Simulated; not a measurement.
# YbMn2Sb2 (P-3m1): energies of magnetic orders

Which of a few magnetic orders of YbMn2Sb2 (P-3m1) is lowest at one geometry?

Method: DFT r²SCAN, scalar-relativistic, plane waves, PAW.

## (1) Starting point

Symmetry: P-3m1, No. 164, trigonal system. Conventional cell: a = 4.533 Å, b = 4.533 Å, c = 7.375 Å, α = 90.00°, β = 90.00°, γ = 120.00°. Around Yb (site symmetry -3m) lie 6 Sb at 3.18 Å. Mn (site symmetry 3m) has 4 Sb at 2.78 to 2.83 Å as nearest neighbours. Around Sb (site symmetry 3m) lie 4 Mn at 2.78 to 2.83 Å and 3 Yb at 3.18 Å.

Coordinates:

```
Yb Mn Sb
1.0
     4.53289    0.00000    0.00000
    -2.26645    3.92560    0.00000
     0.00000    0.00000    7.37451
Yb Mn Sb
1 2 2
Direct
  0.00000 0.00000 0.00000
  0.33333 0.66667 0.62857
  0.66667 0.33333 0.37143
  0.33333 0.66667 0.24503
  0.66667 0.33333 0.75497
```

This cell comes from an earlier session at r²SCAN: 26.245 Å³/atom at -0.02 GPa, on a 10×10×6 mesh.

## (2) Antiferromagnetic, in the cell as typed

Input file input.yaml:

```yaml
crystal:
  lattice:
    - [4.5328927375, 0.0, 0.0]
    - [-2.2664463688, 3.9256002633, 0.0]
    - [0.0, 0.0, 7.3745060889]
  atoms:
    - { symbol: Yb, position: [0.0, 0.0, 0.0] }
    - { symbol: Mn, position: [0.3333333333, 0.6666666667, 0.6285657559], spin: 3.5 }
    - { symbol: Mn, position: [0.6666666667, 0.3333333333, 0.3714342441], spin: -3.5 }
    - { symbol: Sb, position: [0.3333333333, 0.6666666667, 0.2450317452] }
    - { symbol: Sb, position: [0.6666666667, 0.3333333333, 0.7549682548] }
basis:
  ecutwfc: 500
  ecutrho_ratio: 4
kpoints:
  mp_grid: { grid: [10, 10, 6] }
hamiltonian:
  xc: r2scan
scf:
  occupations: { method: gaussian, width: 0.05 }
  lower_state_search: "off"
output:
  forces: true
  stress: true
  eigenvalues: true
  populations: true
magnetization:
  spin_polarized: true
```

Run with:

```sh
> dft run input.yaml --threads 4 --pin off --max-ram 10240MiB --backend cpu --events-out ev --progress --plain --runs-dir out
```

The program printed, cut to the lines that bear on the results:

```text
Warning: RAYON_NUM_THREADS=4 ignored (pool sized by the plan → 4); use --threads N
Yb: projections on atomic orbitals take those of the free atom [Kr 4d10] 4f14 5s2 5p6 5d0 6s2, of charge +0.00 (hamiltonian.pseudopotentials.projection_atoms); the dataset's partial waves leave at most 1.5e-4 of an orbital's norm unspanned inside its sphere
[...]
Pseudopotentials: kind: paw
Pseudopotential: Yb, paw, valence charge 24, recommended cutoff 500 eV (meta_gga), Yb.paw
Pseudopotential: Mn, paw, valence charge 15, recommended cutoff 500 eV (meta_gga), Mn.paw
Pseudopotential: Sb, paw, valence charge 15, recommended cutoff 500 eV (meta_gga), Sb.paw
Functional definition: r2SCAN
[...]
Crystal: 5 atoms, lattice volume = 131.224 Å³
Basis set: ecut = 500 eV, 3357 PW (Γ), exchange–correlation on 144×144×216 points (64 copies of the dense FFT grid, shifted against one another)
Bands: 55, of which v1, the nominal top of the filled ones, is band 42 counted from 1 (41 counted from 0)
Symmetry: 6 space group operations
Space group: P3m1 (ITA 156), of the structure as read, at distance tolerance 5.1e-5 Å
Magnetic group: BNS 164.87 (UNI 1317), of the structure as read, at distance tolerance 5.1e-5 Å
k-points: 72 of 600 (time reversal used)
[...]
Starting moments: Σ|m| = 7 μB on 2 of 5 sites
Starting magnetic order: antiferromagnet; an inversion exchanges its spin sublattices: spin-degenerate at every k-point
[...]
SCF converged after 24 iterations
Magnetization: -0.0000 μB (42.0000 up, 42.0000 down)
Absolute magnetization: 9.5105 μB (∫|ρ↑−ρ↓|, with the PAW one-centre terms)
Spin contamination: 4.8406 ħ² per cell (⟨S²⟩ above its minimum at these occupations)
Per-site moments (μB) at R_I (Å): [(4.1500542327968777e-7, 1.3118696480210221), (4.291439600869593, 1.1459747172560129), (-4.2914399541368, 1.1459747172560129), (0.003684234991367282, 1.1459747172560129), (-0.003684087735743044, 1.1459747172560129)]
Free energy (F): -34615.178507 eV
[...]
E sigma→0 (E₀):  -34615.178339 eV
Entropy (-TS):   -0.000336 eV (-0.067 meV/atom)
Fermi energy:    10.921989 eV
[...]
--- Forces (eV/Å), atoms counted from 1 ---
  atom   1  Yb     0.00000000    -0.00000000    -0.00000079
  atom   2  Mn    -0.00000000     0.00000000    -0.27665041
  atom   3  Mn     0.00000000    -0.00000000     0.27665059
  atom   4  Sb     0.00000000     0.00000000     0.35934387
  atom   5  Sb     0.00000000     0.00000000    -0.35934368
[...]
--- Stress (GPa, compression-positive) ---
       -0.760164      -0.000000      -0.000000
       -0.000000      -0.760164       0.000000
       -0.000000      -0.000000      -2.445920
  P = ⅓ Tr σ = -1.3221 GPa (-13.221 kbar)
--- Band table (eV; the first three rows and the last of 144) ---
[...]
--- Löwdin populations: 5 sites ---
  site symbol       q [e]    m [muB]
     0     Yb     24.1362     0.0000
     1     Mn     14.0221     4.5059
     2     Mn     14.0221    -4.5059
     3     Sb     15.7326    -0.0298
     4     Sb     15.7326     0.0298
  spilling = 0.004220 (of n_electrons = 84.000000)
```

Wall time 62 s (4 threads of Intel Xeon Platinum 8488C (Sapphire Rapids), shared host); peak memory 1.5 GiB.

Result: volume 26.245 Å³/atom, pressure -1.32 GPa, gap on the mesh 0.04 eV, moments in the atoms' spheres Mn 4.29, -4.29 μB.

In this order, neighbours among magnetic atoms: 0 of 3 parallel, 6 of 6 parallel (shell by shell, nearest first).

## (3) Ferromagnetic, larger cell

Input file input.yaml:

```yaml
crystal:
  lattice:
    - [4.5328927375, 0.0, 0.0]
    - [-2.2664463688, 3.9256002633, 0.0]
    - [0.0, 0.0, 14.7490121777]
  atoms:
    - { symbol: Yb, position: [0.0, 0.0, 0.0] }
    - { symbol: Mn, position: [0.3333333333, 0.6666666667, 0.3142828779], spin: 3.5 }
    - { symbol: Mn, position: [0.6666666667, 0.3333333333, 0.1857171221], spin: 3.5 }
    - { symbol: Sb, position: [0.3333333333, 0.6666666667, 0.1225158726] }
    - { symbol: Sb, position: [0.6666666667, 0.3333333333, 0.3774841274] }
    - { symbol: Yb, position: [0.0, 0.0, 0.5] }
    - { symbol: Mn, position: [0.3333333333, 0.6666666667, 0.8142828779], spin: 3.5 }
    - { symbol: Mn, position: [0.6666666667, 0.3333333333, 0.6857171221], spin: 3.5 }
    - { symbol: Sb, position: [0.3333333333, 0.6666666667, 0.6225158726] }
    - { symbol: Sb, position: [0.6666666667, 0.3333333333, 0.8774841274] }
basis:
  ecutwfc: 500
  ecutrho_ratio: 4
kpoints:
  mp_grid: { grid: [8, 8, 2] }
hamiltonian:
  xc: r2scan
scf:
  occupations: { method: gaussian, width: 0.05 }
  lower_state_search: "off"
output:
  forces: true
  stress: true
  eigenvalues: true
  populations: true
magnetization:
  spin_polarized: true
```

Run with:

```sh
> dft run input.yaml --threads 4 --pin off --max-ram 10240MiB --backend cpu --events-out ev --progress --plain --runs-dir out
```

The program printed:

```text
Warning: RAYON_NUM_THREADS=4 ignored (pool sized by the plan → 4); use --threads N
Yb: projections on atomic orbitals take those of the free atom [Kr 4d10] 4f14 5s2 5p6 5d0 6s2, of charge +0.00 (hamiltonian.pseudopotentials.projection_atoms); the dataset's partial waves leave at most 1.5e-4 of an orbital's norm unspanned inside its sphere
Engine: dft, x86_64-unknown-linux-gnu
[... 5 set-up lines as earlier in the session ...]
  parameter k0 = 0.174
  parameter k1 = 0.065
  parameter a1 = 4.9479
  exchange = r2scan_x(k0 = k0, k1 = k1, a1 = a1)
  correlation = r2scan_c
Crystal: 10 atoms, lattice volume = 262.449 Å³
Basis set: ecut = 500 eV, 6671 PW (Γ), exchange–correlation on 144×144×432 points (64 copies of the dense FFT grid, shifted against one another)
Bands: 110, of which v1, the nominal top of the filled ones, is band 84 counted from 1 (83 counted from 0)
Symmetry: 24 space group operations
Space group: P-3m1 (ITA 164), of the structure as read, at distance tolerance 6.4e-5 Å
Magnetic group: BNS 164.85 (UNI 1315), of the structure as read, at distance tolerance 6.4e-5 Å
k-points: 20 of 128
Non-local potential: Yb, projectors of the file, l = 0: 3, l = 1: 2, l = 2: 2, l = 3: 3
Non-local potential: Mn, projectors of the file, l = 0: 3, l = 1: 2, l = 2: 3, l = 3: 1
Non-local potential: Sb, projectors of the file, l = 0: 2, l = 1: 2, l = 2: 2, l = 3: 2
PAW form: soft (Blöchl's): semilocal exchange-correlation on the pseudo side does not see the compensation charge
PAW frozen core: Yb, regenerated for the run's functional (the file was generated under x = pbe(κ = 0.804, μ = 0.2195149727645171), c = pbe(β = 0.06672455060314922))
PAW frozen core: Mn, regenerated for the run's functional (the file was generated under x = pbe(κ = 0.804, μ = 0.2195149727645171), c = pbe(β = 0.06672455060314922))
PAW frozen core: Sb, regenerated for the run's functional (the file was generated under x = pbe(κ = 0.804, μ = 0.2195149727645171), c = pbe(β = 0.06672455060314922))
PAW one-centre angular grid: Yb, 2702 points (default); XC on 160 Gauss nodes
PAW one-centre angular grid: Mn, 590 points (default); XC on 160 Gauss nodes
PAW one-centre angular grid: Sb, 590 points (default); XC on 160 Gauss nodes
Initial density: superposition of atomic densities (chi_scale 0.1, normalization cell)
Starting moments: Σ|m| = 14 μB on 4 of 10 sites
Initial wavefunctions: pseudopotential atomic-orbital guess
Functional: x = r2scan, c = r2scan; τ floored in thin density (d = 2e-4 eV/Å³)
iter 1 solved again at ethr=2.51e-3 eV; its pass at ethr=3.10e-3 eV (dr2=4.21e0 eV) is discarded
SCF iter   1: F=-69225.968011 eV  HF=-69227.556357 eV  |F-HF|=1.59e0  |Δ(HF+E_count)|=         —  Δρ=5.45e-2 (↑5.45e-2 ↓2.47e-2)  dr2=4.21e0  dr2_τ=6.44e-2  dr2_m=3.36e0  M=17.204 μB ∫|m|=17.377 μB  β_m=0.30  ethr=2.51e-3  ⟨swp⟩=1.8  Hψ=21893  notcnv=0
preconditioner: auto → Kerker (q_TF=auto, 2.533 Å⁻¹)  [metal: Δε(μ)=0.007 eV  Ē_g=5.838 eV  σ=0.050 eV  W_gap=0.08  n_scr=64 (ndim 8)  ℏωp=20.5 eV  f_vac=0.013  D(μ)=14.36/eV (n_scr^D=134)]
spin=Collinear: Kerker preconditioning applied to the charge; magnetization (m = ρ↑ − ρ↓) channel mixes plain (no charge-response kernel on spin).
SCF iter   2: F=-69198.367347 eV  HF=-69228.338046 eV  |F-HF|=3.00e1  |Δ(HF+E_count)|=   7.82e-1  Δρ=5.74e-2 (↑5.74e-2 ↓3.87e-2)  dr2=2.65e1  dr2_τ=3.30e-2  dr2_m=1.20e0  M=16.464 μB ∫|m|=16.934 μB  β_m=0.30  ethr=2.51e-3  ⟨swp⟩=3.0  Hψ=7269  notcnv=0  κ⁻¹=1.0e0(r=1)
SCF iter   3: F=-69216.736918 eV  HF=-69228.645407 eV  |F-HF|=1.19e1  |Δ(HF+E_count)|=   3.07e-1  Δρ=4.51e-2 (↑4.51e-2 ↓2.52e-2)  dr2=1.13e1  dr2_τ=5.54e-2  dr2_m=1.29e0  M=17.094 μB ∫|m|=17.761 μB  β_m=0.30  ethr=2.51e-3  ⟨swp⟩=1.5  Hψ=5554  notcnv=0  defer=234  κ⁻¹=1.4e-2(r=2)
SCF iter   4: F=-69226.543126 eV  HF=-69228.865494 eV  |F-HF|=2.32e0  |Δ(HF+E_count)|=   2.20e-1  Δρ=3.09e-2 (↑3.09e-2 ↓2.13e-2)  dr2=2.89e0  dr2_τ=3.13e-2  dr2_m=1.22e0  M=17.934 μB ∫|m|=18.413 μB  β_m=0.30  ethr=2.51e-3  ⟨swp⟩=1.5  Hψ=4255  notcnv=0  defer=234  κ⁻¹=7.5e-4(r=3)
SCF iter   5: F=-69229.425808 eV  HF=-69229.097647 eV  |F-HF|=3.28e-1  |Δ(HF+E_count)|=   2.32e-1  Δρ=2.13e-2 (↑2.13e-2 ↓1.96e-2)  dr2=8.94e-2  dr2_τ=1.80e-2  dr2_m=9.94e-1  M=18.566 μB ∫|m|=18.832 μB  β_m=0.30  ethr=1.72e-3  ⟨swp⟩=2.0  Hψ=4717  notcnv=0  defer=373  κ⁻¹=1.2e-4(r=4)
SCF iter   6: F=-69229.454401 eV  HF=-69229.260567 eV  |F-HF|=1.94e-1  |Δ(HF+E_count)|=   1.63e-1  Δρ=1.71e-2 (↑1.55e-2 ↓1.71e-2)  dr2=9.02e-2  dr2_τ=1.18e-2  dr2_m=6.20e-1  M=18.829 μB ∫|m|=19.020 μB  β_m=0.30  ethr=5.32e-5  ⟨swp⟩=2.1  Hψ=8885  notcnv=0  defer=541  κ⁻¹=6.0e-5(r=5)
SCF iter   7: F=-69229.285980 eV  HF=-69229.413296 eV  |F-HF|=1.27e-1  |Δ(HF+E_count)|=   1.53e-1  Δρ=1.42e-2 (↑1.24e-2 ↓1.42e-2)  dr2=2.59e-1  dr2_τ=7.68e-3  dr2_m=3.88e-1  M=19.062 μB ∫|m|=19.191 μB  β_m=0.30  ethr=5.32e-5  ⟨swp⟩=2.0  Hψ=5895  notcnv=0  defer=541  κ⁻¹=1.2e-5(r=6)
SCF iter   8: F=-69229.222600 eV  HF=-69229.487186 eV  |F-HF|=2.65e-1  |Δ(HF+E_count)|=   7.39e-2  Δρ=1.11e-2 (↑1.05e-2 ↓1.11e-2)  dr2=3.15e-1  dr2_τ=4.78e-3  dr2_m=2.32e-1  M=19.179 μB ∫|m|=19.307 μB  β_m=1.20  ethr=5.32e-5  ⟨swp⟩=2.0  Hψ=5564  notcnv=0  defer=540
Mixer restart at iter 8: flushing history
spin-set hold released at iteration 8 (the charge has settled, or the pull on large starting moments outlasts its swing): the magnetisation degrees of freedom join the quasi-Newton model from the next iteration; the mixer history was flushed
[... 12 lines left out ...]
SCF iter  21: F=-69229.567198 eV  HF=-69229.569951 eV  |F-HF|=2.75e-3  |Δ(HF+E_count)|=   1.52e-4  Δρ=5.34e-4 (↑3.26e-4 ↓5.34e-4)  dr2=2.09e-3  dr2_τ=8.28e-7  dr2_m=3.53e-5  M=19.278 μB ∫|m|=19.498 μB  β_m=1.20  ethr=3.06e-7  ⟨swp⟩=2.0  Hψ=5829  notcnv=0  defer=537  κ⁻¹=1.8e-6(r=8)
SCF iter  22: F=-69229.569762 eV  HF=-69229.569818 eV  |F-HF|=5.62e-5  |Δ(HF+E_count)|=   1.33e-4  Δρ=7.39e-5 (↑6.56e-5 ↓7.39e-5)  dr2=4.84e-5  dr2_τ=3.27e-8  dr2_m=2.58e-7  M=19.287 μB ∫|m|=19.506 μB  β_m=1.20  ethr=3.06e-7  ⟨swp⟩=2.0  Hψ=4591  notcnv=0  defer=537  κ⁻¹=1.3e-6(r=8)
SCF iter  23: F=-69229.569190 eV  HF=-69229.569863 eV  |F-HF|=6.74e-4  |Δ(HF+E_count)|=   4.54e-5  Δρ=2.53e-4 (↑1.42e-4 ↓2.53e-4)  dr2=4.65e-4  dr2_τ=2.02e-7  dr2_m=9.81e-6  M=19.294 μB ∫|m|=19.512 μB  β_m=1.20  ethr=2.88e-8  ⟨swp⟩=2.5  Hψ=7258  notcnv=0  defer=537  κ⁻¹=7.3e-7(r=8)
SCF iter  24: F=-69229.569754 eV  HF=-69229.569838 eV  |F-HF|=8.50e-5  |Δ(HF+E_count)|=   2.49e-5  Δρ=1.00e-4 (↑6.32e-5 ↓1.00e-4)  dr2=7.83e-5  dr2_τ=3.86e-8  dr2_m=1.21e-6  M=19.286 μB ∫|m|=19.505 μB  β_m=1.20  ethr=2.88e-8  ⟨swp⟩=2.2  Hψ=6849  notcnv=0  defer=537  κ⁻¹=9.4e-7(r=8)
SCF iter  25: F=-69229.569781 eV  HF=-69229.569837 eV  |F-HF|=5.60e-5  |Δ(HF+E_count)|=   1.72e-6  Δρ=7.72e-5 (↑4.79e-5 ↓7.72e-5)  dr2=4.67e-5  dr2_τ=2.19e-8  dr2_m=7.40e-7  M=19.287 μB ∫|m|=19.506 μB  β_m=1.20  ethr=2.88e-8  ⟨swp⟩=1.0  Hψ=3861  notcnv=0  defer=537  κ⁻¹=3.2e-7(r=8)
SCF iter  26: F=-69229.569832 eV  HF=-69229.569834 eV  |F-HF|=2.65e-6  |Δ(HF+E_count)|=   2.56e-6  Δρ=1.79e-5 (↑9.03e-6 ↓1.79e-5)  dr2=1.99e-6  dr2_τ=9.71e-10  dr2_m=6.17e-8  M=19.289 μB ∫|m|=19.508 μB  β_m=1.20  ethr=2.78e-8  ⟨swp⟩=1.2  Hψ=3903  notcnv=0  defer=537  κ⁻¹=6.8e-7(r=8)
SCF iter  27: F=-69229.569828 eV  HF=-69229.569835 eV  |F-HF|=6.34e-6  |Δ(HF+E_count)|=   3.60e-7  Δρ=3.08e-5 (↑1.74e-5 ↓3.08e-5)  dr2=6.67e-6  dr2_τ=2.91e-9  dr2_m=1.34e-7  M=19.289 μB ∫|m|=19.508 μB  β_m=1.20  ethr=1.18e-9  ⟨swp⟩=2.0  Hψ=4655  notcnv=0  defer=537  κ⁻¹=5.1e-7(r=8)
SCF iter  28: F=-69229.569825 eV  HF=-69229.569835 eV  |F-HF|=9.17e-6  |Δ(HF+E_count)|=   1.03e-7  Δρ=3.20e-5 (↑1.90e-5 ↓3.20e-5)  dr2=7.61e-6  dr2_τ=2.77e-9  dr2_m=1.34e-7  M=19.289 μB ∫|m|=19.508 μB  β_m=1.20  ethr=1.18e-9  ⟨swp⟩=1.5  Hψ=4136  notcnv=0  defer=537  κ⁻¹=2.2e-7(r=8)
SCF iter  29: F=-69229.569834 eV  HF=-69229.569834 eV  |F-HF|=3.14e-7  |Δ(HF+E_count)|=   4.22e-7  Δρ=6.96e-6 (↑4.03e-6 ↓6.96e-6)  dr2=3.59e-7  dr2_τ=1.36e-10  dr2_m=6.00e-9  M=19.288 μB ∫|m|=19.507 μB  β_m=1.20  ethr=1.18e-9  ⟨swp⟩=2.0  Hψ=4340  notcnv=0  defer=537  κ⁻¹=6.8e-8(r=8)
SCF iter  30: F=-69229.569834 eV  HF=-69229.569834 eV  |F-HF|=5.86e-9  |Δ(HF+E_count)|=   1.24e-8  Δρ=8.26e-7 (↑6.74e-7 ↓8.26e-7)  dr2=5.08e-9  dr2_τ=2.93e-11  dr2_m=2.05e-10  M=19.288 μB ∫|m|=19.507 μB  ethr=5.95e-11  ⟨swp⟩=10.9  Hψ=22208  notcnv=0
SCF 1 converged in 30 iterations: F = -69229.569834 eV  dr2 = 5.08e-9
this state was not tested for a lower state beside it, because the mixer in use, unlike msr1, does not test its closes by its own steps (another_mixer; see scf.mixing.algorithm and scf.lower_state_search)
SCF converged after 30 iterations
Magnetization: 19.2879 μB (93.6440 up, 74.3560 down)
Absolute magnetization: 19.5301 μB (∫|ρ↑−ρ↓|, with the PAW one-centre terms)
Spin contamination: 0.3616 ħ² per cell (⟨S²⟩ above its minimum at these occupations)
Per-site moments (μB) at R_I (Å): [(0.11462212197030885, 1.3118696480181504), (4.373883959991846, 1.1459747173572075), (4.373883959991848, 1.1459747173572075), (0.006168189236657761, 1.1459747173572075), (0.006168189236656664, 1.1459747173572075), (0.11462212197030901, 1.3118696480181504), (4.373883959991847, 1.1459747173572077), (4.373883959991848, 1.1459747173572077), (0.006168189236656543, 1.1459747173572077), (0.006168189236657875, 1.1459747173572077)]
Free energy (F): -69229.569834 eV
Harris-Foulkes:  -69229.569834 eV  (|F-HF|=5.86e-9)
Internal energy: -69229.563492 eV  (E = F + TS)
E sigma→0 (E₀):  -69229.566663 eV
Entropy (-TS):   -0.006342 eV (-0.634 meV/atom)
Fermi energy:    10.806121 eV
--- Per-component energies (eV) ---
  E_band       = -1991.881723
  E_kinetic    = 2732.330451
  E_local      = -28492.595690  (includes V_loc(G=0)·N_el)
  E_nonlocal   = 3565.855458
  E_hartree    = 12353.349212
  E_xc         = -1259.267686
  E_vxc        = -1498.487475  (∫ρ·V_xc dr)
  E_paw        = -38412.972525  (= ΣΔE_a)
  E_vpaw       = -3104.479645  (= ΣTr[D̂ρ^β])
  E_aug_tail   = -0.000017  (compensation charges beyond the density's cutoff)
  E_vtau       = 98.790968  (kinetic-family band-sum trace: ∫τ·v_τ [+ j·A + Jᵃ·Aᵃ] dr)
  E_ewald      = -19718.853082
  E_core_change = 2.590388  (= ΣΔE_core)
  E_smearing   = -0.006342  (= −TS)
  E_closure    = -0.000000  (closes the sum)
  Σ components = -69229.569834   (vs F -69229.569834, Δ=0.00e0)
--- Forces (eV/Å), atoms counted from 1 ---
  atom   1  Yb     0.00000000    -0.00000000     0.00000000
  atom   2  Mn    -0.00000000     0.00000000     0.00295318
  atom   3  Mn     0.00000000    -0.00000000    -0.00295318
  atom   4  Sb     0.00000000     0.00000000    -0.00480818
  atom   5  Sb     0.00000000    -0.00000000     0.00480818
  atom   6  Yb     0.00000000    -0.00000000     0.00000000
  atom   7  Mn    -0.00000000     0.00000000     0.00295318
  atom   8  Mn     0.00000000    -0.00000000    -0.00295318
  atom   9  Sb    -0.00000000     0.00000000    -0.00480818
  atom  10  Sb     0.00000000    -0.00000000     0.00480818
  max |Σ_I F_I| component: 2.31e-17 eV/Å
--- Stress (GPa, compression-positive) ---
       -0.000950       0.000000      -0.000000
       -0.000000      -0.000950      -0.000000
       -0.000000      -0.000000      -0.007430
  P = ⅓ Tr σ = -0.0031 GPa (-0.031 kbar)
--- Band table (eV; the first three rows and the last of 40) ---
  k-point 0 ↑: bands = ["-75.2615", "-75.2615", "-75.2595", "-75.2595", "-42.7575", "-42.7575", "-42.7484", "-42.7484", "-42.7402", "-42.7402", "-42.7402", "-42.7402", "-42.7314", "-42.7314", "-42.7314", "-42.7314", "-42.4119", "-42.4119", "-18.5568", "-18.5568", "-18.5560", "-18.5560", "-18.5537", "-18.5537", "-18.5530", "-18.5530", "-18.5423", "-18.5423", "-18.5420", "-18.5418", "-18.5205", "-18.5205", "-18.5203", "-18.5203", "-18.5189", "-18.5189", "-18.5188", "-18.5188", "-14.2155", "-14.2154", "-14.1733", "-14.1733", "-14.1733", "-14.1733", "-0.3923", "0.0823", "0.1775", "0.8332", "5.3211", "5.4859", "5.8965", "5.8965", "5.9547", "5.9547", "6.0406", "6.0406", "6.0696", "6.0696", "6.2193", "6.5304", "6.5304", "6.5792", "6.5792", "6.7700", "6.9239", "6.9365", "6.9365", "6.9544", "6.9544", "7.0982", "9.2162", "9.6941", "9.6941", "10.1043", "10.1043", "10.1539", "10.1539", "10.2318", "10.3195", "10.3195", "10.4485", "10.4538", "10.4658", "10.4658", "10.4663", "10.4663", "10.4708", "10.4708", "10.5242", "10.9245", "10.9245", "11.4396", "11.5608", "11.5608", "12.3512", "12.5135", "12.5907", "12.8892", "12.9731", "13.1800", "13.1800", "13.2915", "13.2915", "14.3668", "14.3668", "14.8515", "14.8515", "15.0124", "15.0124", "15.1143"]
[... 3 lines left out ...]
--- Löwdin populations: 10 sites ---
  site symbol       q [e]    m [muB]
     0     Yb     24.1532     0.2150
     1     Mn     13.9811     4.5924
     2     Mn     13.9811     4.5924
     3     Sb     15.7574     0.0724
     4     Sb     15.7574     0.0724
     5     Yb     24.1532     0.2150
     6     Mn     13.9811     4.5924
     7     Mn     13.9811     4.5924
     8     Sb     15.7574     0.0724
     9     Sb     15.7574     0.0724
  spilling = 0.004402 (of n_electrons = 168.000000)
```

Run time: 59 s. Hardware: 4 threads of Intel Xeon Platinum 8488C (Sapphire Rapids), shared host; peak memory 2.4 GiB.

Result: volume 26.245 Å³/atom, pressure 0.00 GPa, a metal on this mesh, moments in the atoms' spheres Yb 0.11; Mn 4.37 μB.

(Part 1 of 2 ends here.)
